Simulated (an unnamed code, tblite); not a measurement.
**Fe(NH2)2 (FeN2H4): which spin state is lowest**

Aim: set other spin states of Fe(NH2)2 (FeN2H4) against its quintet, on many levels of theory.

The runs use the unnamed code, Gaussian basis; as each input shows.

Plan: singlet, relaxed (GFN1-xTB, GFN2-xTB, PBE0-D4/def2-TZVP, PBE-D4/def2-TZVP, r2SCAN-D4/def2-TZVP, HF/def2-TZVP, revPBE-D4/def2-TZVP, BLYP-D4/def2-TZVP, B2PLYP/def2-TZVP, CAM-B3LYP-D4/def2-TZVP, LDA/def2-TZVP, B97M-V/def2-TZVP, ωB97M-V/def2-TZVP, r2SCAN0-D4/def2-TZVP, HSE06-D4/def2-TZVP, r2SCANh-D4/def2-TZVP, BHLYP-D4/def2-TZVP, PBE-QIDH/def2-TZVP, ωB97X-V/def2-TZVP, LC-ωPBE/def2-TZVP, B3LYP-D4/def2-TZVP, HF/STO-3G, RPA/def2-TZVP); triplet, relaxed (GFN1-xTB, GFN2-xTB, PBE0-D4/def2-TZVP, PBE-D4/def2-TZVP, r2SCAN-D4/def2-TZVP, HF/def2-TZVP, revPBE-D4/def2-TZVP, BLYP-D4/def2-TZVP, B2PLYP/def2-TZVP, CAM-B3LYP-D4/def2-TZVP, LDA/def2-TZVP, B97M-V/def2-TZVP, ωB97M-V/def2-TZVP, r2SCAN0-D4/def2-TZVP, HSE06-D4/def2-TZVP, r2SCANh-D4/def2-TZVP, BHLYP-D4/def2-TZVP, PBE-QIDH/def2-TZVP, ωB97X-V/def2-TZVP, LC-ωPBE/def2-TZVP, B3LYP-D4/def2-TZVP, HF/STO-3G, RPA/def2-TZVP); broken-symmetry singlet, at the geometry of the singlet (PBE0-D4/def2-TZVP, PBE-D4/def2-TZVP, r2SCAN-D4/def2-TZVP); the quintet's energies come from earlier runs.

2 further runs of the same task are left out: 1 for a known fault of the program, 1 that didn't finish.

### 1 The structure

The geometry is that of the quintet, from an earlier relaxation (PBE0-D4/def2-TZVP).

7 atoms, charge 0, spin multiplicity 5.

Atoms are counted from 1 here; the program's logs count them from 0.

Bond lengths: Fe1–N2 1.849 Å, Fe1–N5 1.849 Å, N2–H3 1.009 Å, N2–H4 1.009 Å, N5–H6 1.009 Å, N5–H7 1.009 Å. Angles: N2–Fe1–N5 179.9°, Fe1–N2–H3 125.7°, Fe1–N2–H4 125.8°, H3–N2–H4 108.6°, Fe1–N5–H6 125.7°, Fe1–N5–H7 125.7°, H6–N5–H7 108.6°.

Geometry (Å):

```xyz
7
FeH4N2
Fe    0.0003   -0.0004    0.0000
N     0.0447   -0.0896    1.8463
H     0.4687    0.5910    2.4585
H    -0.3479   -0.8279    2.4103
N    -0.0457    0.0896   -1.8463
H     0.6489   -0.2895   -2.4720
H    -0.7690    0.5269   -2.3967
```

Formally the metal is d6. No spin-orbit coupling is included.

### 2 Relaxing the singlet

Contents of in.yaml:

```yaml
crystal:
  periodic: [false, false, false]
  atoms:
    - {symbol: Fe, position_ang: [0.000318, -0.000409, -0.000032]}
    - {symbol: N, position_ang: [0.044655, -0.089645, 1.846298]}
    - {symbol: H, position_ang: [0.468741, 0.590977, 2.458474]}
    - {symbol: H, position_ang: [-0.347880, -0.827939, 2.410276]}
    - {symbol: N, position_ang: [-0.045716, 0.089580, -1.846284]}
    - {symbol: H, position_ang: [0.648865, -0.289508, -2.472006]}
    - {symbol: H, position_ang: [-0.768984, 0.526936, -2.396716]}
basis:
  gaussian: {orbitals: def2-TZVP}
hamiltonian: {xc: pbe0, dispersion: d4}
scf: {lower_state_search: "off"}
output: {orbitals: {seedname: orbitals}}
relax: {f_tol: 0.02, max_steps: 100}
```

On the command line:

```
$ dft run in.yaml --threads 2 --pin off --events-out ev --progress --plain --max-ram 4352MiB
```

Standard output, shortened:

```text
Functional definition: PBE0
  name "PBE0"
  cite "Adamo & Barone, J. Chem. Phys. 110, 6158 (1999) doi:10.1063/1.478522"
  cite "Perdew, Burke & Ernzerhof, Phys. Rev. Lett. 77, 3865 (1996) doi:10.1103/PhysRevLett.77.3865"
  parent pbe
[...]
1017 factors; their error is unknown
[...]
mean field -37421.59278613 eV, -1375.2181696235 hartree, gradient 1.8e-6 eV, S^2 0.000000; 0 other end points of the search recorded, 0 dependent functions left out
[...]
reference -37421.59282131 eV, -1375.2181709166 hartree; 22, 22 occupied and 109, 109 virtual orbitals, 1017 factors
[...]
Atom 1 at     0.108569    -0.102099     1.575581 Å, force     0.017869     0.006923    -0.007135 eV/Å
Atom 2 at     0.321903     0.515571     2.352415 Å, force    -0.005815    -0.005724    -0.000996 eV/Å
Atom 3 at    -0.739938    -0.609578     1.782509 Å, force    -0.005995    -0.001791    -0.000195 eV/Å
Atom 4 at     0.039160     0.112010    -1.576537 Å, force    -0.006740    -0.011102    -0.013526 eV/Å
Atom 5 at     0.326125    -0.449124    -2.372373 Å, force     0.002868     0.000611     0.007667 eV/Å
Atom 6 at    -0.889347     0.471528    -1.747594 Å, force     0.000136     0.007271     0.003155 eV/Å
Dipole moment:    -0.025240     0.000564    -0.003770 e Å
Checks for a lower state left out: stability, starts, cluster_reference, orbital_swaps, neighbouring_geometries, increment
```

Run time: 57 s. Hardware: 2 threads of Intel Xeon Platinum 8375C at 2.90GHz, shared host.

Along the way: (the energy doesn't fall at every step)

```
step  energy from step 1 (eV)  largest force component (eV/Å)
   1                   0.0000                          1.1862
   2                  -0.1510                          0.9343
   3                  -0.3106                          0.5830
   4                  -0.3754                          3.2539
   5                  -0.4206                          1.7177
   6                  -0.5317                          1.0334
   7                  -0.6158                          0.1638
   8                  -0.6297                          0.1465
   9                  -0.6131                          1.0762
  10                  -0.6431                          0.1196
  11                  -0.6504                          0.2472
  12                  -0.6258                          0.3535
  13                  -0.6541                          0.1046
  14                  -0.6529                          0.0536
  15                  -0.6546                          0.0179
```

Distances of close pairs at the start and the end, largest changes first:

```
  bond  before (Å)  after (Å)  change (Å)
Fe1–N5       1.849      1.754      -0.095
Fe1–N2       1.849      1.755      -0.094
 N5–H6       1.009      1.015      +0.006
 N2–H3       1.009      1.015      +0.006
 N5–H7       1.009      1.010      +0.002
 N2–H4       1.009      1.010      +0.002
```

### 3 Singlet, first pass, PBE0-D4/def2-SVP

start.molden holds the orbitals of an earlier run on this state, given as this run's starting guess.

Contents of in.yaml:

```yaml
crystal:
  periodic: [false, false, false]
  atoms:
    - {symbol: Fe, position_ang: [0.833527, 0.061684, -0.013991]}
    - {symbol: N, position_ang: [0.108569, -0.102099, 1.575581]}
    - {symbol: H, position_ang: [0.321903, 0.515571, 2.352415]}
    - {symbol: H, position_ang: [-0.739938, -0.609578, 1.782509]}
    - {symbol: N, position_ang: [0.039160, 0.112010, -1.576537]}
    - {symbol: H, position_ang: [0.326125, -0.449124, -2.372373]}
    - {symbol: H, position_ang: [-0.889347, 0.471528, -1.747594]}
basis:
  gaussian: {orbitals: def2-SVP, initial_orbitals: start.molden}
hamiltonian: {xc: pbe0, dispersion: d4}
output: {orbitals: {seedname: orbitals}}
```

The command is unchanged.

Standard output, shortened:

```text
Functional definition: PBE0
  name "PBE0"
  cite "Adamo & Barone, J. Chem. Phys. 110, 6158 (1999) doi:10.1063/1.478522"
  cite "Perdew, Burke & Ernzerhof, Phys. Rev. Lett. 77, 3865 (1996) doi:10.1103/PhysRevLett.77.3865"
  parent pbe
[...]
829 factors; integrals over basis functions are off by at most 1.2e-3 eV
[...]
mean field -37413.56197228 eV, -1374.9230426581 hartree, gradient 2.5e-5 eV, S^2 0.000000; 5 other end points of the search recorded, 0 dependent functions left out
reference -37413.56201481 eV, -1374.9230442212 hartree; 22, 22 occupied and 57, 57 virtual orbitals, 829 factors
Total energy: -37413.64489146 eV, -1374.9260898817 hartree
```

It took 4 s on 2 threads of Intel Xeon Platinum 8375C at 2.90GHz, shared host.

Report: HOMO -5.36 eV, LUMO -0.99 eV.

### 4 Singlet, GFN1-xTB

Tight binding, by tblite at 300 K electronic temperature and without a spin-polarisation term:

```python
tblite.interface.Calculator('GFN1-xTB', numbers, positions, charge=0, uhf=0).singlepoint()
```

Energy -312.3694 eV, HOMO -9.86 eV, LUMO -9.41 eV.

### 5 Singlet, GFN2-xTB

Tight binding, by tblite at 300 K electronic temperature and without a spin-polarisation term:

```python
tblite.interface.Calculator('GFN2-xTB', numbers, positions, charge=0, uhf=0).singlepoint()
```

Energy -297.3175 eV, HOMO -7.17 eV, LUMO -6.80 eV.

### 6 Singlet, PBE0-D4/def2-TZVP

in.yaml, as its differences from that of step 3:

```diff
@@ -11,4 +11,5 @@
 basis:
-  gaussian: {orbitals: def2-SVP, initial_orbitals: start.molden}
+  gaussian: {orbitals: def2-TZVP, initial_orbitals: start.molden}
 hamiltonian: {xc: pbe0, dispersion: d4}
+scf: {omitted_lower_state_checks: [starts]}
 output: {orbitals: {seedname: orbitals}}
```

The command is unchanged.

Standard output, shortened:

```text
Functional definition: PBE0
  name "PBE0"
  cite "Adamo & Barone, J. Chem. Phys. 110, 6158 (1999) doi:10.1063/1.478522"
  cite "Perdew, Burke & Ernzerhof, Phys. Rev. Lett. 77, 3865 (1996) doi:10.1103/PhysRevLett.77.3865"
  parent pbe
[...]
1017 factors; their error is unknown
[...]
mean field -37422.24000608 eV, -1375.2419545181 hartree, gradient 1.2e-5 eV, S^2 0.000000; 0 other end points of the search recorded, 0 dependent functions left out
reference -37422.24003893 eV, -1375.2419557255 hartree; 22, 22 occupied and 109, 109 virtual orbitals, 1017 factors
Total energy: -37422.32291558 eV, -1375.2450013860 hartree
Checks for a lower state left out: starts
```

Wall time 4.5 s (2 threads of Intel Xeon Platinum 8375C at 2.90GHz, shared host).

Report: HOMO -5.79 eV, LUMO -1.55 eV.

### 7 Singlet, PBE-D4/def2-TZVP

in.yaml, as its differences from that of step 6:

```diff
@@ -12,3 +12,3 @@
   gaussian: {orbitals: def2-TZVP, initial_orbitals: start.molden}
-hamiltonian: {xc: pbe0, dispersion: d4}
+hamiltonian: {xc: pbe, dispersion: d4}
 scf: {omitted_lower_state_checks: [starts]}
```

Launched as before.

Standard output, shortened:

```text
Functional definition: PBE
  name "PBE"
  cite "Perdew, Burke & Ernzerhof, Phys. Rev. Lett. 77, 3865 (1996) doi:10.1103/PhysRevLett.77.3865"
  parent pbe
[...]
922 factors; their error is unknown
[...]
mean field -37422.95798199 eV, -1375.2683396462 hartree, gradient 2.0e-5 eV, S^2 0.000000; 0 other end points of the search recorded, 0 dependent functions left out
reference -37422.95802806 eV, -1375.2683413393 hartree; 22, 22 occupied and 109, 109 virtual orbitals, 922 factors
Total energy: -37423.05699902 eV, -1375.2719784549 hartree
Checks for a lower state left out: starts
```

Wall time 1.6 s (2 threads of Intel Xeon Platinum 8375C at 2.90GHz, shared host).

HOMO -3.59 eV, LUMO -3.30 eV.

### 8 Singlet, r2SCAN-D4/def2-TZVP

in.yaml, as its differences from that of step 7:

```diff
@@ -12,3 +12,3 @@
   gaussian: {orbitals: def2-TZVP, initial_orbitals: start.molden}
-hamiltonian: {xc: pbe, dispersion: d4}
+hamiltonian: {xc: r2scan, dispersion: d4}
 scf: {omitted_lower_state_checks: [starts]}
```

Same command.

Standard output, shortened:

```text
Functional definition: r2SCAN
  name "r2SCAN"
  cite "Furness, Kaplan, Ning, Perdew & Sun, J. Phys. Chem. Lett. 11, 8208 (2020) doi:10.1021/acs.jpclett.0c02405"
  cite "Furness, Kaplan, Ning, Perdew & Sun, J. Phys. Chem. Lett. 11, 9248 (2020) doi:10.1021/acs.jpclett.0c03077"
  parent r2scan
[...]
922 factors; their error is unknown
[...]
mean field -37430.22375051 eV, -1375.5353517143 hartree, gradient 2.4e-5 eV, S^2 0.000000; 0 other end points of the search recorded, 0 dependent functions left out
reference -37430.22376514 eV, -1375.5353522519 hartree; 22, 22 occupied and 109, 109 virtual orbitals, 922 factors
Total energy: -37430.24680749 eV, -1375.5361990427 hartree
Checks for a lower state left out: starts
```

Wall time 2.6 s (2 threads of Intel Xeon Platinum 8375C at 2.90GHz, shared host).

From the report: HOMO -4.11 eV, LUMO -2.98 eV.

### 9 Singlet, HF/def2-TZVP

in.yaml, as its differences from that of step 8:

```diff
@@ -12,3 +12,3 @@
   gaussian: {orbitals: def2-TZVP, initial_orbitals: start.molden}
-hamiltonian: {xc: r2scan, dispersion: d4}
+hamiltonian: {xc: hf}
 scf: {omitted_lower_state_checks: [starts]}
```

Same command.

Standard output, shortened:

```text
Functional definition: HF
  name "HF"
  cite "Fock, Z. Phys. 61, 126 (1930) doi:10.1007/BF01340294"
  parent pbe
[...]
1188 factors; their error is unknown
[...]
mean field -37375.90363134 eV, -1373.5391241543 hartree, gradient 9.7e-6 eV, S^2 0.000000; 0 other end points of the search recorded, 0 dependent functions left out
reference -37375.90363134 eV, -1373.5391241543 hartree; 22, 22 occupied and 109, 109 virtual orbitals, 1188 factors
Total energy: -37375.90363134 eV, -1373.5391241543 hartree
Checks for a lower state left out: starts
```

It took 2.9 s on 2 threads of Intel Xeon Platinum 8375C at 2.90GHz, shared host.

HOMO -10.05 eV, LUMO 1.61 eV.

### 10 Singlet, revPBE-D4/def2-TZVP

in.yaml, as its differences from that of step 9:

```diff
@@ -12,3 +12,3 @@
   gaussian: {orbitals: def2-TZVP, initial_orbitals: start.molden}
-hamiltonian: {xc: hf}
+hamiltonian: {xc: {name: revPBE}, dispersion: d4}
 scf: {omitted_lower_state_checks: [starts]}
```

The command is unchanged.

Standard output, shortened:

```text
Functional definition: revPBE
  name "revPBE"
  cite "Zhang & Yang, Phys. Rev. Lett. 80, 890 (1998) doi:10.1103/PhysRevLett.80.890"
  cite "Perdew, Burke & Ernzerhof, Phys. Rev. Lett. 77, 3865 (1996) doi:10.1103/PhysRevLett.77.3865"
[...]
922 factors; their error is unknown
[...]
mean field -37429.35379827 eV, -1375.5033815590 hartree, gradient 1.9e-5 eV, S^2 0.000000; 0 other end points of the search recorded, 0 dependent functions left out
reference -37429.35385543 eV, -1375.5033836597 hartree; 22, 22 occupied and 109, 109 virtual orbitals, 922 factors
Total energy: -37429.65634348 eV, -1375.5144998907 hartree
Checks for a lower state left out: starts
```

Wall time 1.7 s (2 threads of Intel Xeon Platinum 8375C at 2.90GHz, shared host).

HOMO -3.53 eV, LUMO -3.20 eV.

### 11 Singlet, BLYP-D4/def2-TZVP

in.yaml, as its differences from that of step 10:

```diff
@@ -12,3 +12,3 @@
   gaussian: {orbitals: def2-TZVP, initial_orbitals: start.molden}
-hamiltonian: {xc: {name: revPBE}, dispersion: d4}
+hamiltonian: {xc: {name: BLYP}, dispersion: d4}
 scf: {omitted_lower_state_checks: [starts]}
```

Launched as before.

Standard output, shortened:

```text
Functional definition: BLYP
  name "BLYP"
  cite "Becke, Phys. Rev. A 38, 3098 (1988) doi:10.1103/PhysRevA.38.3098"
  cite "Lee, Yang & Parr, Phys. Rev. B 37, 785 (1988) doi:10.1103/PhysRevB.37.785"
[...]
922 factors; their error is unknown
[...]
mean field -37434.04135285 eV, -1375.6756460126 hartree, gradient 1.8e-5 eV, S^2 0.000000; 0 other end points of the search recorded, 0 dependent functions left out
reference -37434.04167648 eV, -1375.6756579059 hartree; 22, 22 occupied and 109, 109 virtual orbitals, 922 factors
Total energy: -37434.26098554 eV, -1375.6837173652 hartree
Checks for a lower state left out: starts
```

Run time: 1.7 s. Hardware: 2 threads of Intel Xeon Platinum 8375C at 2.90GHz, shared host.

Report: HOMO -3.60 eV, LUMO -3.17 eV.

### 12 Singlet, B2PLYP/def2-TZVP

in.yaml, as its differences from that of step 11:

```diff
@@ -12,4 +12,3 @@
   gaussian: {orbitals: def2-TZVP, initial_orbitals: start.molden}
-hamiltonian: {xc: {name: BLYP}, dispersion: d4}
+hamiltonian: {xc: {name: B2PLYP}}
 scf: {omitted_lower_state_checks: [starts]}
-output: {orbitals: {seedname: orbitals}}
```

The command is unchanged.

Standard output, shortened:

```text
Functional definition: B2PLYP
  name "B2PLYP"
  cite "Grimme, J. Chem. Phys. 124, 034108 (2006) doi:10.1063/1.2148954"
  cite "Becke, Phys. Rev. A 38, 3098 (1988) doi:10.1103/PhysRevA.38.3098"
  cite "Lee, Yang & Parr, Phys. Rev. B 37, 785 (1988) doi:10.1103/PhysRevB.37.785"
[...]
1033 factors; integrals over basis functions are off by at most 1.2e-3 eV
[...]
7 core orbitals not correlated: weight in the atoms' cores, before any rotation towards them, 1.000 or more for the frozen orbitals, at most 0.000 for the correlated occupied ones
reference -37414.92244211 eV, -1374.9730390024 hartree; 15, 15 occupied and 109, 109 virtual orbitals, 1033 factors
second order -33.41618383 eV of doubles, -0.00000000 eV of singles
Total energy: -37423.94481175 eV, -1375.3046049709 hartree
Checks for a lower state left out: starts
```

It took 4.4 s on 2 threads of Intel Xeon Platinum 8375C at 2.90GHz, shared host.

 Doubts: restricted state is unstable towards broken spin symmetry.

### 13 Singlet, CAM-B3LYP-D4/def2-TZVP

in.yaml, as its differences from that of step 12:

```diff
@@ -12,3 +12,4 @@
   gaussian: {orbitals: def2-TZVP, initial_orbitals: start.molden}
-hamiltonian: {xc: {name: B2PLYP}}
+hamiltonian: {xc: {name: CAM-B3LYP}, dispersion: d4}
 scf: {omitted_lower_state_checks: [starts]}
+output: {orbitals: {seedname: orbitals}}
```

Same command.

Standard output, shortened:

```text
Functional definition: CAM-B3LYP
  name "CAM-B3LYP"
  cite "Yanai, Tew & Handy, Chem. Phys. Lett. 393, 51 (2004) doi:10.1016/j.cplett.2004.06.011"
  cite "Iikura, Tsuneda, Yanai & Hirao, J. Chem. Phys. 115, 3540 (2001) doi:10.1063/1.1383587"
  cite "Becke, Phys. Rev. A 38, 3098 (1988) doi:10.1103/PhysRevA.38.3098"
  cite "Lee, Yang & Parr, Phys. Rev. B 37, 785 (1988) doi:10.1103/PhysRevB.37.785"
[...]
990 factors; their error is unknown
239 factors; integrals over basis functions are off by at most 2.2e-5 eV
[...]
mean field -37432.76469804 eV, -1375.6287298139 hartree, gradient 6.7e-6 eV, S^2 0.000000; 0 other end points of the search recorded, 0 dependent functions left out
reference -37432.76481275 eV, -1375.6287340294 hartree; 22, 22 occupied and 109, 109 virtual orbitals, 990 factors
Total energy: -37432.84885897 eV, -1375.6318226708 hartree
Checks for a lower state left out: starts
```

Run time: 6.5 s. Hardware: 2 threads of Intel Xeon Platinum 8375C at 2.90GHz, shared host.

HOMO -7.40 eV, LUMO -0.35 eV.

### 14 Singlet, LDA/def2-TZVP

in.yaml, as its differences from that of step 13:

```diff
@@ -12,3 +12,3 @@
   gaussian: {orbitals: def2-TZVP, initial_orbitals: start.molden}
-hamiltonian: {xc: {name: CAM-B3LYP}, dispersion: d4}
+hamiltonian: {xc: lda}
 scf: {omitted_lower_state_checks: [starts]}
```

Launched as before.

Standard output, shortened:

```text
Functional definition: SPW92
  name "SPW92"
  cite "Dirac, Proc. Camb. Phil. Soc. 26, 376 (1930) doi:10.1017/S0305004100016108"
  cite "Slater, Phys. Rev. 81, 385 (1951) doi:10.1103/PhysRev.81.385"
  cite "Perdew & Wang, Phys. Rev. B 45, 13244 (1992) doi:10.1103/PhysRevB.45.13244"
[...]
922 factors; their error is unknown
[...]
mean field -37341.41241149 eV, -1372.2715952037 hartree, gradient 2.2e-5 eV, S^2 0.000000; 0 other end points of the search recorded, 0 dependent functions left out
reference -37341.41245526 eV, -1372.2715968123 hartree; 22, 22 occupied and 109, 109 virtual orbitals, 922 factors
Total energy: -37341.41245526 eV, -1372.2715968123 hartree
Checks for a lower state left out: starts
```

Wall time 1 s (2 threads of Intel Xeon Platinum 8375C at 2.90GHz, shared host).

From the report: HOMO -3.64 eV, LUMO -3.64 eV.

### 15 Singlet, B97M-V/def2-TZVP

in.yaml, as its differences from that of step 14:

```diff
@@ -12,3 +12,3 @@
   gaussian: {orbitals: def2-TZVP, initial_orbitals: start.molden}
-hamiltonian: {xc: lda}
+hamiltonian: {xc: {name: B97M-V}}
 scf: {omitted_lower_state_checks: [starts]}
```

Launched as before.

Standard output, shortened:

```text
Functional definition: B97M-V
  name "B97M-V"
  cite "Mardirossian & Head-Gordon, J. Chem. Phys. 142, 074111 (2015) doi:10.1063/1.4907719"
  cite "Becke, J. Chem. Phys. 107, 8554 (1997) doi:10.1063/1.475007"
  cite "Vydrov & Van Voorhis, J. Chem. Phys. 133, 244103 (2010) doi:10.1063/1.3521275"
  # Of w^i u^j: cxij and so on, Table III.
[...]
  gx(w, u) = cx00 + cx01*u + cx02*u^2 + (cx10 + cx11*u)*w
[...]
      + integral(e_c_pw_mod_opposite_spin*gos(b97_w_opposite, b97_u_opposite)) + vv10(b, c)
[...]
922 factors; their error is unknown
[...]
mean field -37424.14463499 eV, -1375.3119483394 hartree, gradient 2.5e-5 eV, S^2 0.000000; 0 other end points of the search recorded, 0 dependent functions left out
reference -37424.14470150 eV, -1375.3119507836 hartree; 22, 22 occupied and 109, 109 virtual orbitals, 922 factors
Total energy: -37424.14470150 eV, -1375.3119507836 hartree
Checks for a lower state left out: starts
```

Run time: 5.5 s. Hardware: 2 threads of Intel Xeon Platinum 8375C at 2.90GHz, shared host.

From the report: HOMO -4.34 eV, LUMO -2.73 eV.

### 16 Singlet, ωB97M-V/def2-TZVP

in.yaml, as its differences from that of step 15:

```diff
@@ -12,3 +12,3 @@
   gaussian: {orbitals: def2-TZVP, initial_orbitals: start.molden}
-hamiltonian: {xc: {name: B97M-V}}
+hamiltonian: {xc: {name: wB97M-V}}
 scf: {omitted_lower_state_checks: [starts]}
```

Launched as before.

Standard output, shortened:

```text
Functional definition: wB97M-V
  name "wB97M-V"
  cite "Mardirossian & Head-Gordon, J. Chem. Phys. 144, 214110 (2016) doi:10.1063/1.4952647"
  cite "Becke, J. Chem. Phys. 107, 8554 (1997) doi:10.1063/1.475007"
  cite "Vydrov & Van Voorhis, J. Chem. Phys. 133, 244103 (2010) doi:10.1063/1.3521275"
  # Of w^i u^j: cxij and so on, Table III.
[...]
  gx(w, u) = 1 - cx + cx01*u + cx10*w
[...]
977 factors; their error is unknown
217 factors; integrals over basis functions are off by at most 1.1e-5 eV
[...]
mean field -37428.83034908 eV, -1375.4841451562 hartree, gradient 4.0e-5 eV, S^2 0.000000; 0 other end points of the search recorded, 0 dependent functions left out
reference -37428.83040156 eV, -1375.4841470850 hartree; 22, 22 occupied and 109, 109 virtual orbitals, 977 factors
Total energy: -37428.83040156 eV, -1375.4841470850 hartree
Checks for a lower state left out: starts
```

Wall time 18 s (2 threads of Intel Xeon Platinum 8375C at 2.90GHz, shared host).

Report: HOMO -8.56 eV, LUMO 0.81 eV.

### 17 Singlet, r2SCAN0-D4/def2-TZVP

in.yaml, as its differences from that of step 16:

```diff
@@ -12,3 +12,3 @@
   gaussian: {orbitals: def2-TZVP, initial_orbitals: start.molden}
-hamiltonian: {xc: {name: wB97M-V}}
+hamiltonian: {xc: {name: r2SCAN0}, dispersion: d4}
 scf: {omitted_lower_state_checks: [starts]}
```

Launched as before.

Standard output, shortened:

```text
Functional definition: r2SCAN0
  name "r2SCAN0"
  cite "Bursch, Neugebauer, Ehlert & Grimme, J. Chem. Phys. 156, 134105 (2022) doi:10.1063/5.0086040"
  cite "Furness, Kaplan, Ning, Perdew & Sun, J. Phys. Chem. Lett. 11, 8208 (2020) doi:10.1021/acs.jpclett.0c02405"
  cite "Furness, Kaplan, Ning, Perdew & Sun, J. Phys. Chem. Lett. 11, 9248 (2020) doi:10.1021/acs.jpclett.0c03077"
  parent r2scan
[...]
1017 factors; their error is unknown
[...]
mean field -37427.88758355 eV, -1375.4494991620 hartree, gradient 1.0e-5 eV, S^2 0.000000; 0 other end points of the search recorded, 0 dependent functions left out
reference -37427.88759459 eV, -1375.4494995678 hartree; 22, 22 occupied and 109, 109 virtual orbitals, 1017 factors
Total energy: -37427.91491512 eV, -1375.4505035789 hartree
Checks for a lower state left out: starts
```

It took 7.5 s on 2 threads of Intel Xeon Platinum 8375C at 2.90GHz, shared host.

From the report: HOMO -6.17 eV, LUMO -1.28 eV.

(Part 1 of 4 ends here.)
